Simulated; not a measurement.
# TmB4: one candidate of a structure search, part 3 of 3

Where does this trial cell of TmB4 go when cell and atoms are let free?

DFT PBE, scalar-relativistic, plane waves, PAW; 4f electrons in the core of a trivalent norm-conserving potential.

**4. Full relaxation**

The end of the coarse run is made exact in the group found at a tolerance of 0.06 Å and reduced to its primitive cell.

File input.yaml:

```yaml
crystal:
  lattice:
    - [-2.7160842623, 2.7160842623, 2.7160842623]
    - [2.7160842623, -2.7160842623, 2.7160842623]
    - [2.7160842623, 2.7160842623, -2.7160842623]
  atoms:
    - { symbol: Tm, position: [0.0, 0.0, 0.0] }
    - { symbol: B, position: [0.0, 0.0, 0.5] }
    - { symbol: B, position: [0.0, 0.5, 0.0] }
    - { symbol: B, position: [0.5, 0.0, 0.0] }
    - { symbol: B, position: [0.5, 0.5, 0.5] }
basis:
  ecutwfc: 690
kpoints:
  mp_grid: { grid: [10, 10, 10] }
hamiltonian:
  xc: pbe
  pseudopotentials:
    kind: paw
    paw: { Tm: "pseudopotentials/pbe/nc/lanthanide_3plus/Tm.nc.paw" }
scf:
  occupations: { method: gaussian, width: 0.1 }
output:
  forces: true
  stress: true
  eigenvalues: true
relax:
  adjacent_minimum: "off"
  f_tol: 0.01
  max_steps: 80
  cell: { stress_tol: 0.05 }
```

Run with:

```console
> dft run input.yaml --threads 1 --pin off --max-ram 2560MiB --backend cpu --events-out ev --progress --plain --runs-dir out
```

The log of the run:

```text
Warning: RAYON_NUM_THREADS=1 ignored (pool sized by the plan → 1); use --threads N
Tm: read from a norm-conserving record beside PAW files; such a site has no one-centre terms, and under a hybrid no exact exchange with its core (scaled_semilocal), whatever hamiltonian.pseudopotentials.frozen_core_exchange says
Engine: dft, aarch64-unknown-linux-gnu
Pseudopotentials: kind: paw
Pseudopotential: Tm, nc, valence charge 11, recommended cutoff 680.284656 eV (normal), <dir>
Pseudopotential: B, paw, valence charge 3, recommended cutoff 420 eV (normal), B.paw
Functional definition: PBE
  parameter kappa = 0.804
  parameter beta = 0.06672455060314922
  exchange = pbe_x(kappa = kappa, mu = beta*pi^2/3)
  correlation = pbe_c(beta = beta)
Crystal: 5 atoms, lattice volume = 80.147 Å³
Basis set: ecut = 690 eV, 3319 PW (Γ), exchange–correlation on 90×90×90 points (8 copies of the dense FFT grid, shifted against one another)
Bands: 17, of which v1, the nominal top of the filled ones, is band 12 counted from 1 (11 counted from 0)
Symmetry: 48 space group operations
Space group: Im-3m (ITA 229), of the structure as read, at distance tolerance 4.3e-5 Å
k-points: 47 of 1000
Non-local potential: Tm, projectors of the file, l = 0: 2, l = 1: 2, l = 2: 2, l = 3: 1
Non-local potential: B, projectors of the file, l = 0: 2, l = 1: 2, l = 2: 1
PAW form: soft (Blöchl's): semilocal exchange-correlation on the pseudo side does not see the compensation charge
PAW one-centre angular grid: B, 110 points (default); XC on 64 Gauss nodes
Initial density: superposition of atomic densities (chi_scale 0.1, normalization cell, long waves kept (reshape's long-wave potential 0.00 eV rms))
Initial wavefunctions: pseudopotential atomic-orbital guess
Functional: x = pbe(κ = 0.804, μ = 0.2195149727645171), c = pbe(β = 0.06672455060314922)
SCF iter   1: F=—  HF=-1860.602775 eV  |F-HF|=—  |Δ(HF+E_count)|=         —  Δρ=5.44e-2  dr2=4.67e0  ethr=3.10e-3  ⟨swp⟩=5.0  Hψ=3818  notcnv=0
preconditioner: auto → Kerker (q_TF=auto, 2.216 Å⁻¹)  [metal: Δε(μ)=0.012 eV  Ē_g=5.498 eV  σ=0.100 eV  W_gap=0.07  n_scr=12 (ndim 8)  ℏωp=16.1 eV  f_vac=0.000  D(μ)=4.87/eV (n_scr^D=54)]
SCF iter   2: F=—  HF=-1859.637751 eV  |F-HF|=—  |Δ(HF+E_count)|=   9.65e-1  Δρ=2.79e-2  dr2=1.34e0  ethr=3.10e-3  ⟨swp⟩=2.4  Hψ=1688  notcnv=0  defer=17
SCF iter   3: F=—  HF=-1859.258770 eV  |F-HF|=—  |Δ(HF+E_count)|=   3.79e-1  Δρ=5.04e-3  dr2=2.45e-2  ethr=3.10e-3  ⟨swp⟩=2.1  Hψ=1387  notcnv=0  defer=17
SCF iter   4: F=—  HF=-1859.264797 eV  |F-HF|=—  |Δ(HF+E_count)|=   6.03e-3  Δρ=1.39e-3  dr2=2.65e-3  ethr=1.07e-4  ⟨swp⟩=1.1  Hψ=1163  notcnv=0  defer=15
SCF iter   5: F=—  HF=-1859.266441 eV  |F-HF|=—  |Δ(HF+E_count)|=   1.64e-3  Δρ=2.84e-4  dr2=4.66e-5  ethr=1.15e-5  ⟨swp⟩=2.0  Hψ=1119  notcnv=0  defer=15
SCF iter   6: F=—  HF=-1859.266610 eV  |F-HF|=—  |Δ(HF+E_count)|=   1.69e-4  Δρ=3.44e-5  dr2=6.50e-7  ethr=2.03e-7  ⟨swp⟩=2.0  Hψ=1140  notcnv=0  defer=15
SCF iter   7: F=-1859.266613 eV  HF=-1859.266613 eV  |F-HF|=8.77e-8  |Δ(HF+E_count)|=   3.04e-6  Δρ=6.40e-6  dr2=2.54e-8  ethr=4.35e-10  ⟨swp⟩=8.3  Hψ=4253  notcnv=0
SCF 1 converged in 7 iterations: F = -1859.266613 eV  dr2 = 2.54e-8
relax step   1: F+E_penalty+E_count = -1859.26661294 eV  Δ(F+E_penalty+E_count) = +0.000e0 eV  max|allowed force component| = 2.367e-30 eV/Å  Δτ_max = 0.0000 Å  P = +0.257 GPa  Ω = 80.147 Å³  (7 SCF iters, dr2 threshold 1.00e-7 eV, accepted)
Crystal: 5 atoms, lattice volume = 80.486 Å³
Initial density: handed on by an earlier stage of this run
Initial wavefunctions: those handed on with the density
iter 1 solved again at ethr=5.55e-7 eV; its pass at ethr=3.10e-3 eV (dr2=1.28e-4 eV) is discarded
SCF iter   1: F=—  HF=-1859.266687 eV  |F-HF|=—  |Δ(HF+E_count)|=         —  Δρ=2.35e-4  dr2=1.12e-4  ethr=5.55e-7  ⟨swp⟩=2.7  Hψ=4971  notcnv=0
preconditioner: auto → Kerker (q_TF=auto, 2.214 Å⁻¹)  [metal: Δε(μ)=0.003 eV  Ē_g=5.426 eV  σ=0.100 eV  W_gap=0.02  n_scr=12 (ndim 8)  ℏωp=16.0 eV  f_vac=0.000  D(μ)=6.38/eV (n_scr^D=78)]
SCF iter   2: F=—  HF=-1859.266666 eV  |F-HF|=—  |Δ(HF+E_count)|=   2.15e-5  Δρ=1.30e-4  dr2=3.38e-5  ethr=4.85e-7  ⟨swp⟩=1.0  Hψ=799  notcnv=0
SCF iter   3: F=—  HF=-1859.266657 eV  |F-HF|=—  |Δ(HF+E_count)|=   8.62e-6  Δρ=3.85e-5  dr2=1.83e-6  ethr=1.47e-7  ⟨swp⟩=2.3  Hψ=1131  notcnv=0
SCF iter   4: F=—  HF=-1859.266658 eV  |F-HF|=—  |Δ(HF+E_count)|=   6.95e-7  Δρ=1.21e-5  dr2=1.97e-7  ethr=7.95e-9  ⟨swp⟩=2.0  Hψ=1143  notcnv=0
SCF iter   5: F=-1859.266658 eV  HF=-1859.266658 eV  |F-HF|=3.88e-9  |Δ(HF+E_count)|=   3.48e-8  Δρ=2.97e-6  dr2=8.76e-9  ethr=7.16e-10  ⟨swp⟩=4.0  Hψ=2470  notcnv=0
SCF 2 converged in 5 iterations: F = -1859.266658 eV  dr2 = 8.76e-9
relax step   2: F+E_penalty+E_count = -1859.26665782 eV  Δ(F+E_penalty+E_count) = -4.487e-5 eV  max|allowed force component| = 2.275e-30 eV/Å  Δτ_max = 0.0000 Å  P = +0.042 GPa  Ω = 80.486 Å³  energy of the carried Pulay correction = -2.696e-4 eV  (5 SCF iters, dr2 threshold 1.65e-7 eV, accepted)
Initial wavefunctions: pseudopotential atomic-orbital guess (no wavefunctions were taken with the density)
iter 1 solved again at ethr=8.50e-8 eV; its pass at ethr=3.10e-3 eV (dr2=1.96e-5 eV) is discarded
SCF iter   1: F=—  HF=-1859.266908 eV  |F-HF|=—  |Δ(HF+E_count)|=         —  Δρ=1.32e-5  dr2=1.75e-8  ethr=8.50e-8  ⟨swp⟩=3.2  Hψ=5903  notcnv=0
preconditioner: auto → Kerker (q_TF=auto, 2.214 Å⁻¹)  [metal: Δε(μ)=0.009 eV  Ē_g=5.426 eV  σ=0.100 eV  W_gap=0.05  n_scr=12 (ndim 8)  ℏωp=16.0 eV  f_vac=0.000  D(μ)=6.40/eV (n_scr^D=78)]
SCF iter   2: F=—  HF=-1859.266945 eV  |F-HF|=—  |Δ(HF+E_count)|=   3.73e-5  Δρ=6.92e-6  dr2=4.68e-9  ethr=7.60e-11  ⟨swp⟩=3.5  Hψ=1551  notcnv=0
SCF iter   3: F=—  HF=-1859.266945 eV  |F-HF|=—  |Δ(HF+E_count)|=   1.45e-8  Δρ=5.26e-7  dr2=2.05e-10  ethr=2.03e-11  ⟨swp⟩=2.0  Hψ=1298  notcnv=0
SCF iter   4: F=-1859.266945 eV  HF=-1859.266945 eV  |F-HF|=8.75e-11  |Δ(HF+E_count)|=  4.64e-10  Δρ=2.34e-7  dr2=4.88e-11  ethr=1.00e-12  ⟨swp⟩=5.6  Hψ=3378  notcnv=0
SCF 3 converged in 4 iterations: F = -1859.266945 eV  dr2 = 4.88e-11
relax step   3: F+E_penalty+E_count = -1859.26694482 eV  Δ(F+E_penalty+E_count) = -2.870e-4 eV  max|allowed force component| = 1.525e-30 eV/Å  Δτ_max = 0.0000 Å  P = +0.047 GPa  Ω = 80.486 Å³  stress off target by 4.70e-2 GPa  SCF on the basis re-selected at this cell (its energy is not comparable with the rows above)  (4 SCF iters)
basis re-selected at this cell: Δ(F+E_penalty+E_count) = -2.870e-4 eV, ΔP = +0.005 GPa vs the last step (what re-selecting the basis moved, of the pressure what is left beyond the Pulay correction that the steps carried, after the strain that the cell walked since its last selection, with what the two solves' SCF thresholds leave and, on support functions, any second-order correction that the steps lacked; it is no measure of the basis error at this ecutwfc). This SCF's stress stands 4.70e-2 GPa from its target on what of the cell is left free (relax.cell.stress_tol is 5.00e-2 GPa) and its largest allowed force component is 1.53e-30 eV/Å (relax.f_tol is 1.00e-2 eV/Å): within both
SCF converged after 4 iterations
Free energy (F): -1859.266945 eV
Harris-Foulkes:  -1859.266945 eV  (|F-HF|=8.75e-11)
Internal energy: -1859.234962 eV  (E = F + TS)
E sigma→0 (E₀):  -1859.250953 eV
Entropy (-TS):   -0.031983 eV (-6.397 meV/atom)
Fermi energy:    5.121004 eV
--- Per-component energies (eV) ---
  E_band       = -165.299176
  E_kinetic    = 471.125262
  E_local      = -941.485121  (includes V_loc(G=0)·N_el)
  E_nonlocal   = 40.531523
  E_hartree    = 311.140389
  E_xc         = -433.864802
  E_vxc        = -347.914742  (∫ρ·V_xc dr)
  E_paw        = -313.378372  (= ΣΔE_a)
  E_vpaw       = -9.836964  (= ΣTr[D̂ρ^β])
  E_aug_tail   = -0.000001  (compensation charges beyond the density's cutoff)
  E_ewald      = -993.303839
  E_smearing   = -0.031983  (= −TS)
  E_closure    = -0.000000  (closes the sum)
  Σ components = -1859.266945   (vs F -1859.266945, Δ=0.00e0)
--- Forces (eV/Å), atoms counted from 1 ---
  atom   1  Tm    -0.00000000    -0.00000000     0.00000000
  atom   2  B      0.00000000     0.00000000    -0.00000000
  atom   3  B      0.00000000    -0.00000000     0.00000000
  atom   4  B      0.00000000    -0.00000000    -0.00000000
  atom   5  B      0.00000000     0.00000000     0.00000000
  max |Σ_I F_I| component: 2.37e-30 eV/Å
--- Stress (GPa, compression-positive) ---
        0.047004      -0.000000       0.000000
        0.000000       0.047004      -0.000000
       -0.000000       0.000000       0.047004
  P = ⅓ Tr σ = 0.0470 GPa (0.470 kbar)
--- Band table (eV; the first three rows and the last of 47) ---
  k-point 0: bands = ["-44.4126", "-17.6824", "-17.6824", "-17.6824", "-3.5220", "1.2570", "1.2570", "1.2570", "4.6692", "4.6692", "4.6692", "5.4850", "5.4850", "5.4850", "8.4885", "8.4885", "10.2588"]
  k-point 1: bands = ["-44.4126", "-17.6846", "-17.6830", "-17.6821", "-3.4198", "1.1332", "1.1454", "1.3197", "4.6459", "4.6524", "4.9213", "5.2235", "5.4538", "5.4792", "8.4790", "8.7299", "10.0825"]
  k-point 2: bands = ["-44.4126", "-17.6905", "-17.6844", "-17.6813", "-3.1215", "0.7852", "0.8983", "1.4984", "4.4253", "4.6139", "4.8394", "5.3370", "5.4792", "5.5836", "8.2568", "8.8336", "9.7868"]
  k-point 46: bands = ["-44.4127", "-17.6962", "-17.6962", "-17.6962", "0.3439", "0.3439", "0.3439", "1.8232", "1.8232", "2.0375", "3.9298", "3.9298", "3.9298", "5.3421", "9.8440", "9.8440", "9.8440"]
--- Relaxed structure (2 steps of the walk, 2 accepted, 1 SCFs on fresh bases) ---
  F+E_penalty+E_count = -1859.26694482 eV   max|allowed force component| = 1.525e-30 eV/Å   (the final SCF, on the basis selected at the relaxed cell)
  cell:  # Å, volume = 80.4861 Å³
    - [-2.719903968480059, 2.719903968480059, 2.719903968480059]
    - [2.719903968480059, -2.719903968480059, 2.719903968480059]
    - [2.719903968480059, 2.719903968480059, -2.719903968480059]
  atoms:
    - { symbol: Tm, position: [-7.755598402863068e-37, -3.508484991771388e-37, -3.877799201431535e-37] }
    - { symbol: B, position: [0.0, 0.0, 0.5] }
    - { symbol: B, position: [0.0, 0.5, 0.0] }
    - { symbol: B, position: [0.5, 0.0, 0.0] }
    - { symbol: B, position: [0.5, 0.5, 0.5] }
```

Run time: 22 s. Hardware: 1 thread of Arm Neoverse V1, shared host; peak memory 0.39 GiB.

Step by step:

```
step  energy from step 1 (eV/cell)  largest force component (eV/Å)  pressure (GPa)  volume (Å³)
   1                        0.0000                          0.0000            0.26        80.15
   2                        0.0000                          0.0000            0.04        80.49
   3                       -0.0003                          0.0000            0.05        80.49
```

Step 1 is the start. Step 3 repeats the geometry before it on a plane-wave basis chosen anew for that cell, so its energy need not be comparable with the rows above.

Lengths and angles in the start's conventional setting:

|  | before | after | change |
| --- | --- | --- | --- |
| a (Å) | 5.432 | 5.440 | +0.1 % |
| b (Å) | 5.432 | 5.440 | +0.1 % |
| c (Å) | 5.432 | 5.440 | +0.1 % |
| volume (Å³/atom) | 16.03 | 16.10 | +0.4 % |
| shortest distance (Å) | 2.352 | 2.356 | +0.1 % |
| space group (0.01 Å) | Im-3m | Im-3m | same |

Forces and stress were held to the start's 48 operations: a distortion of lower symmetry was not tested.

**5. Variant: occupations.method cold, occupations.width 0.3, ecutwfc left out**

File input.yaml:

```yaml
crystal:
  lattice:
    - [-2.7199039685, 2.7199039685, 2.7199039685]
    - [2.7199039685, -2.7199039685, 2.7199039685]
    - [2.7199039685, 2.7199039685, -2.7199039685]
  atoms:
    - { symbol: Tm, position: [0.0, 0.0, 0.0] }
    - { symbol: B, position: [0.0, 0.0, 0.5] }
    - { symbol: B, position: [0.0, 0.5, 0.0] }
    - { symbol: B, position: [0.5, 0.0, 0.0] }
    - { symbol: B, position: [0.5, 0.5, 0.5] }
kpoints:
  mp_grid: { grid: [10, 10, 10] }
hamiltonian:
  xc: pbe
  pseudopotentials:
    kind: paw
    paw: { Tm: "pseudopotentials/pbe/nc/lanthanide_3plus/Tm.nc.paw" }
scf:
  occupations: { method: cold, width: 0.3 }
output:
  forces: true
  eigenvalues: true
  stress: true
```

Run with:

```console
> dft run input.yaml --threads 1 --pin off --max-ram 2560MiB --backend cpu --events-out ev --progress --plain --runs-dir out
```

The log of the run, shortened:

```text
Warning: RAYON_NUM_THREADS=1 ignored (pool sized by the plan → 1); use --threads N
Tm: read from a norm-conserving record beside PAW files; such a site has no one-centre terms, and under a hybrid no exact exchange with its core (scaled_semilocal), whatever hamiltonian.pseudopotentials.frozen_core_exchange says
[...]
Pseudopotentials: kind: paw
Pseudopotential: Tm, nc, valence charge 11, recommended cutoff 680.284656 eV (normal), <dir>
[...]
  atom   5  B      0.00000000     0.00000000     0.00000000
[...]
--- Stress (GPa, compression-positive) ---
        0.053944      -0.000000      -0.000000
        0.000000       0.053944       0.000000
        0.000000       0.000000       0.053944
  P = ⅓ Tr σ = 0.0539 GPa (0.539 kbar)
--- Band table (eV; the first three rows and the last of 47) ---
  k-point 0: bands = ["-44.3908", "-17.6612", "-17.6612", "-17.6612", "-3.5210", "1.2606", "1.2606", "1.2606", "4.6674", "4.6674", "4.6674", "5.4887", "5.4887", "5.4887", "8.4966", "8.4966", "10.2601"]
[...]
```

Wall time 6.6 s (1 thread of Arm Neoverse V1, shared host); peak memory 0.39 GiB.

| run | ending | energy change | pressure (GPa) | gap (eV) | force (eV/Å) | cycles | time |
| --- | --- | --- | --- | --- | --- | --- | --- |
| step 4 | converged | 0 | 0.0 | 0.00 | 0.00 | - | 22 s |
| variant | converged | -1.0 meV/atom (σ→0) | 0.1 | 0.00 | 0.00 | 7 | 6.6 s |

Changing the smearing and cutoff moves the energy by -1.0 meV/atom (σ→0 values). More than one kind of setting changed, and this run alone doesn't tell their shares apart.

**6. Outcome**

What follows sums up all 3 parts. Changes of volume or cell count from the first structure of part 1.

| quantity | value |
| --- | --- |
| symmetry at the end (tolerance 0.05 Å) | space group Im-3m (No. 229) |
| conventional cell | a = 5.440 Å, b = 5.440 Å, c = 5.440 Å, α = 90.00°, β = 90.00°, γ = 90.00° |
| volume | 16.10 Å³/atom |
| energy over the elements | +2.45 eV/atom |
| gap on the mesh | none (metal) |

What this shows: The space group Im-3m (No. 229) is kept, and the volume per atom grows by 50.3 % from the first guess. With a positive formation energy it can't be a ground state. No finished test with a distortion of lower symmetry is shown, so the end may be a saddle point. The runs treat Tm without spin-orbit coupling. The lanthanide's 4f electrons sit in the core of its potential, so it is trivalent by construction and shows no f bands or moments.

